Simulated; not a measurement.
# C3H7NOSi: one molecule under many settings, part 2 of 2

Gaussian basis; the settings change from run to run. The steps go on from the part before.

## 6. r2SCANh/x2c-TZVPPall

in.yaml reads:

```yaml
crystal:
  periodic: [false, false, false]
  atoms:
    - {symbol: C, position_ang: [-0.268500, -1.879189, 1.057092]}
    - {symbol: C, position_ang: [0.356877, -0.526717, 1.115991]}
    - {symbol: C, position_ang: [0.296651, 0.362412, 0.134356]}
    - {symbol: N, position_ang: [-0.310159, 0.347863, -1.134143]}
    - {symbol: Si, position_ang: [0.192878, 1.981744, -1.336515]}
    - {symbol: O, position_ang: [0.888337, 1.621861, 0.148591]}
    - {symbol: H, position_ang: [0.458906, -2.665749, 1.280598]}
    - {symbol: H, position_ang: [-0.675726, -2.096591, 0.066446]}
    - {symbol: H, position_ang: [-1.086162, -1.988119, 1.777958]}
    - {symbol: H, position_ang: [0.899924, -0.227543, 2.004265]}
    - {symbol: H, position_ang: [-1.048553, -0.283861, -1.378728]}
    - {symbol: H, position_ang: [1.160700, 2.276230, -2.419076]}
    - {symbol: H, position_ang: [-0.844775, 3.042958, -1.302235]}
basis:
  gaussian: {orbitals: x2c-TZVPPall}
hamiltonian: {xc: {name: r2SCANh}}
output: {forces: true}
```

On the command line:

```sh
$ dft run in.yaml --threads 4 --pin off --events-out ev --progress --plain --max-ram 10444MiB
```

Output:

```text
Functional definition: r2SCANh
  name "r2SCANh"
  cite "Bursch, Neugebauer, Ehlert & Grimme, J. Chem. Phys. 156, 134105 (2022) doi:10.1063/5.0086040"
  cite "Furness, Kaplan, Ning, Perdew & Sun, J. Phys. Chem. Lett. 11, 8208 (2020) doi:10.1021/acs.jpclett.0c02405"
  cite "Furness, Kaplan, Ning, Perdew & Sun, J. Phys. Chem. Lett. 11, 9248 (2020) doi:10.1021/acs.jpclett.0c03077"
  parent r2scan
  parameter a = 0.1
  parameter k0 = 0.174
  parameter k1 = 0.065
  parameter a1 = 4.9479
  exchange = (1 - a)*r2scan_x(k0 = k0, k1 = k1, a1 = a1) + a*exact_x
  correlation = r2scan_c
1561 factors; their error is unknown
mean field evaluation 1: about -14645.7730 eV, gradient 7.8e1 eV
mean field evaluation 2: about -14633.0997 eV, gradient 1.1e2 eV
mean field evaluation 4: about -14658.1680 eV, gradient 5.2e0 eV
mean field evaluation 8: about -14658.2217 eV, gradient 2.2e-1 eV
mean field evaluation 16: about -14658.2066 eV, gradient 5.4e-4 eV
mean field -14658.20656098 eV, -538.6791554267 hartree, gradient 1.9e-5 eV, S^2 0.000000; 0 other end points of the search recorded, 0 dependent functions left out
the calculation of the forces begins
reference -14658.20657359 eV, -538.6791558902 hartree; 27, 27 occupied and 268, 268 virtual orbitals, 1561 factors
Total energy: -14658.20657359 eV, -538.6791558902 hartree
Relativity: scalar
Atom 0 at    -0.268500    -1.879189     1.057092 Å, force    -0.043750    -0.089861    -0.010619 eV/Å
Atom 1 at     0.356877    -0.526717     1.115991 Å, force     0.060846     0.025702     0.096599 eV/Å
Atom 2 at     0.296651     0.362412     0.134356 Å, force    -0.055741    -0.094912     0.018267 eV/Å
Atom 3 at    -0.310159     0.347863    -1.134143 Å, force    -0.086202    -0.000338    -0.127190 eV/Å
Atom 4 at     0.192878     1.981744    -1.336515 Å, force     0.013268    -0.008816     0.022689 eV/Å
Atom 5 at     0.888337     1.621861     0.148591 Å, force     0.060695     0.159114    -0.034117 eV/Å
Atom 6 at     0.458906    -2.665749     1.280598 Å, force    -0.056667     0.053518    -0.013919 eV/Å
Atom 7 at    -0.675726    -2.096591     0.066446 Å, force     0.029445     0.019608     0.072670 eV/Å
Atom 8 at    -1.086162    -1.988119     1.777958 Å, force     0.057386    -0.001887    -0.051030 eV/Å
Atom 9 at     0.899924    -0.227543     2.004265 Å, force    -0.038993    -0.019392    -0.066765 eV/Å
Atom 10 at    -1.048553    -0.283861    -1.378728 Å, force     0.058043     0.031311     0.031304 eV/Å
Atom 11 at     1.160700     2.276230    -2.419076 Å, force    -0.057647    -0.014410     0.063749 eV/Å
Atom 12 at    -0.844775     3.042958    -1.302235 Å, force     0.059318    -0.059636    -0.001637 eV/Å
Dipole moment:    -0.325746    -0.014140    -0.379172 e Å
```

It took 9.5 s on 4 threads of Arm Neoverse V1, shared host; peak memory 1 GiB.

Largest force 0.174 eV/Å, dipole 2.40 D.

## 7. r2SCAN/def2-mTZVPP

Set apart from the defaults: rVV10 dispersion, the search for lower states set to off.

in.yaml, as its differences from that of step 6:

```diff
@@ -17,4 +17,4 @@
 basis:
-  gaussian: {orbitals: x2c-TZVPPall}
-hamiltonian: {xc: {name: r2SCANh}}
-output: {forces: true}
+  gaussian: {orbitals: def2-mTZVPP}
+hamiltonian: {xc: {name: r2SCAN}, dispersion: rvv10}
+scf: {lower_state_search: off}
```

Launched as before.

Output, cut to the lines that bear on the results:

```text
Functional definition: r2SCAN+rVV10
  name "r2SCAN+rVV10"
  cite "Furness, Kaplan, Ning, Perdew & Sun, J. Phys. Chem. Lett. 11, 8208 (2020) doi:10.1021/acs.jpclett.0c02405"
  cite "Furness, Kaplan, Ning, Perdew & Sun, J. Phys. Chem. Lett. 11, 9248 (2020) doi:10.1021/acs.jpclett.0c03077"
  cite "Vydrov & Van Voorhis, J. Chem. Phys. 133, 244103 (2010) doi:10.1063/1.3521275"
  cite "Sabatini, Gorni & de Gironcoli, Phys. Rev. B 87, 041108(R) (2013) doi:10.1103/PhysRevB.87.041108"
  cite "Ning et al., Phys. Rev. B 106, 075422 (2022) doi:10.1103/PhysRevB.106.075422"
  parent "r2scan"
[...]
1507 factors; their error is unknown
[...]
mean field -14635.76968438 eV, -537.8546154200 hartree, gradient 4.1e-6 eV, S^2 0.000000; 0 other end points of the search recorded, 0 dependent functions left out
reference -14635.76969661 eV, -537.8546158695 hartree; 27, 27 occupied and 140, 140 virtual orbitals, 1507 factors
Total energy: -14635.76969661 eV, -537.8546158695 hartree
Checks for a lower state left out: stability, starts, cluster_reference, orbital_swaps, neighbouring_geometries, increment
```

Run time: 3.5 s. Hardware: 4 threads of Arm Neoverse V1, shared host.

## 8. revPBE/def2-SVPD

in.yaml, as its differences from that of step 7:

```diff
@@ -17,4 +17,4 @@
 basis:
-  gaussian: {orbitals: def2-mTZVPP}
-hamiltonian: {xc: {name: r2SCAN}, dispersion: rvv10}
-scf: {lower_state_search: off}
+  gaussian: {orbitals: def2-SVPD}
+hamiltonian: {xc: {name: revPBE}}
+output: {forces: true}
```

Same command.

Output, cut to the lines that bear on the results:

```text
Functional definition: revPBE
  name "revPBE"
  cite "Zhang & Yang, Phys. Rev. Lett. 80, 890 (1998) doi:10.1103/PhysRevLett.80.890"
  cite "Perdew, Burke & Ernzerhof, Phys. Rev. Lett. 77, 3865 (1996) doi:10.1103/PhysRevLett.77.3865"
[...]
1543 factors; their error is unknown
[...]
mean field -14629.18103741 eV, -537.6124871096 hartree, gradient 2.0e-5 eV, S^2 0.000000; 0 other end points of the search recorded, 0 dependent functions left out
[...]
reference -14629.18110312 eV, -537.6124895245 hartree; 27, 27 occupied and 156, 156 virtual orbitals, 1543 factors
Total energy: -14629.18110312 eV, -537.6124895245 hartree
Atom 0 at    -0.268500    -1.879189     1.057092 Å, force     0.035807     0.045803     0.022399 eV/Å
Atom 1 at     0.356877    -0.526717     1.115991 Å, force    -0.031703    -0.666309     0.589020 eV/Å
[...]
Atom 3 at    -0.310159     0.347863    -1.134143 Å, force    -0.233166    -0.629045    -0.316006 eV/Å
Atom 4 at     0.192878     1.981744    -1.336515 Å, force    -0.270228     1.093892    -1.256490 eV/Å
Atom 5 at     0.888337     1.621861     0.148591 Å, force     0.957623     0.473011     1.252528 eV/Å
Atom 6 at     0.458906    -2.665749     1.280598 Å, force     0.332369    -0.406014     0.114171 eV/Å
Atom 7 at    -0.675726    -2.096591     0.066446 Å, force    -0.196213    -0.139366    -0.426426 eV/Å
Atom 8 at    -1.086162    -1.988119     1.777958 Å, force    -0.402977    -0.089263     0.351943 eV/Å
Atom 9 at     0.899924    -0.227543     2.004265 Å, force     0.282747     0.139506     0.474914 eV/Å
Atom 10 at    -1.048553    -0.283861    -1.378728 Å, force    -0.447726    -0.390462    -0.233962 eV/Å
Atom 11 at     1.160700     2.276230    -2.419076 Å, force     0.234486     0.077266    -0.254338 eV/Å
Atom 12 at    -0.844775     3.042958    -1.302235 Å, force    -0.244899     0.257061     0.012301 eV/Å
Dipole moment:    -0.319633    -0.022642    -0.367962 e Å
```

It took 2.4 s on 4 threads of Arm Neoverse V1, shared host.

Largest force 1.688 eV/Å, dipole 2.34 D.

## 9. wPBEh/cc-pVTZ-DK

Options: charge +1, multiplicity 2, restricted open-shell orbitals.

in.yaml, as its differences from that of step 8:

```diff
@@ -17,4 +17,6 @@
 basis:
-  gaussian: {orbitals: def2-SVPD}
-hamiltonian: {xc: {name: revPBE}}
+  gaussian: {orbitals: cc-pVTZ-DK}
+total_charge: 1
+magnetization: {spin_polarized: false, initial_magnetization: 1}
+hamiltonian: {xc: {name: wPBEh}}
 output: {forces: true}
```

Launched as before.

Output, cut to the lines that bear on the results:

```text
Functional definition: wPBEh
  name "wPBEh"
  cite "Heyd, Scuseria & Ernzerhof, J. Chem. Phys. 118, 8207 (2003) doi:10.1063/1.1564060"
  cite "Krukau, Vydrov, Izmaylov & Scuseria, J. Chem. Phys. 125, 224106 (2006) doi:10.1063/1.2404663"
  cite "Heyd & Scuseria, J. Chem. Phys. 120, 7274 (2004) doi:10.1063/1.1668634"
  cite "Ernzerhof & Perdew, J. Chem. Phys. 109, 3313 (1998) doi:10.1063/1.476928"
  cite "Perdew, Burke & Ernzerhof, Phys. Rev. Lett. 77, 3865 (1996) doi:10.1103/PhysRevLett.77.3865"
  parent pbe
[...]
1572 factors; their error is unknown
127 factors; integrals over basis functions are off by at most 4.0e-7 eV
[...]
mean field -14645.02705539 eV, -538.1948175299 hartree, gradient 5.5e-5 eV, S^2 0.750000; 1 other end points of the search recorded, 0 dependent functions left out
[...]
Atom 3 at    -0.310159     0.347863    -1.134143 Å, force     0.376027    -1.166042     2.577493 eV/Å
Atom 4 at     0.192878     1.981744    -1.336515 Å, force     0.127322     2.102720    -1.549848 eV/Å
Atom 5 at     0.888337     1.621861     0.148591 Å, force    -0.270538    -2.126501     1.274836 eV/Å
Atom 6 at     0.458906    -2.665749     1.280598 Å, force     0.071813     0.137794     0.188152 eV/Å
Atom 7 at    -0.675726    -2.096591     0.066446 Å, force     0.013759     0.034751     0.099379 eV/Å
Atom 8 at    -1.086162    -1.988119     1.777958 Å, force     0.128456     0.133652     0.171005 eV/Å
Atom 9 at     0.899924    -0.227543     2.004265 Å, force     0.024260     0.028216     0.059787 eV/Å
Atom 10 at    -1.048553    -0.283861    -1.378728 Å, force    -0.075740    -0.304799    -0.209715 eV/Å
Atom 11 at     1.160700     2.276230    -2.419076 Å, force     0.014103    -0.273134     0.152897 eV/Å
Atom 12 at    -0.844775     3.042958    -1.302235 Å, force    -0.047311    -0.294622     0.208985 eV/Å
Dipole moment:    -0.351836    -0.421587    -0.043332 e Å
```

It took 18 s on 4 threads of Arm Neoverse V1, shared host; peak memory 1.4 GiB.

Largest force 6.569 eV/Å.

## 10. All runs side by side

```
               level  charge  multiplicity  geometry  functions  energy (eV)   time
 r2SCANh/def2-mTZVPP       0             1   relaxed        167   -14637.597  7.5 s
  HSE06/x2c-TZVPPall       0             1    shaken        295   -14643.447  4.6 s
          PBE0/6-31G       0             1    shaken         72   -14620.422    4 s
     r2SCAN/def2-SVP       0             1   relaxed        123   -14627.905  2.8 s
r2SCANh/x2c-TZVPPall       0             1   relaxed        295   -14658.207  9.5 s
  r2SCAN/def2-mTZVPP       0             1   relaxed        167   -14635.770  3.5 s
    revPBE/def2-SVPD       0             1   relaxed        183   -14629.181  2.4 s
    wPBEh/cc-pVTZ-DK       1             2   relaxed        282   -14645.027   18 s
```

## 11. Results

What follows sums up all 2 parts.

| quantity | value |
| --- | --- |
| runs | 8 |
| quickest | revPBE/def2-SVPD, 2.4 s |
| slowest | wPBEh/cc-pVTZ-DK, 18 s |
| spread of total energies, same state and geometry | 30.3 eV |
| dipole, same state and geometry | 2.34 to 2.50 D |

wPBEh/cc-pVTZ-DK took 8 times as long as revPBE/def2-SVPD. The jobs differ in tasks and options as well as level. The totals spread over 30 eV; they can't be compared across methods or bases. Some of these runs are scalar-relativistic and others not, which shifts the totals of all-electron atoms past neon by several eV an atom and more; core potentials, where a basis has them, take the core out of the total altogether. At the PBE0-D4/def2-TZVP geometry and in the same state, the sound runs without point charges leave forces up to 1.69 eV/Å (revPBE/def2-SVPD), against 16.4 eV/Å where the atoms were moved. At that geometry and state the dipole changes by 6 % between the lowest and highest value.
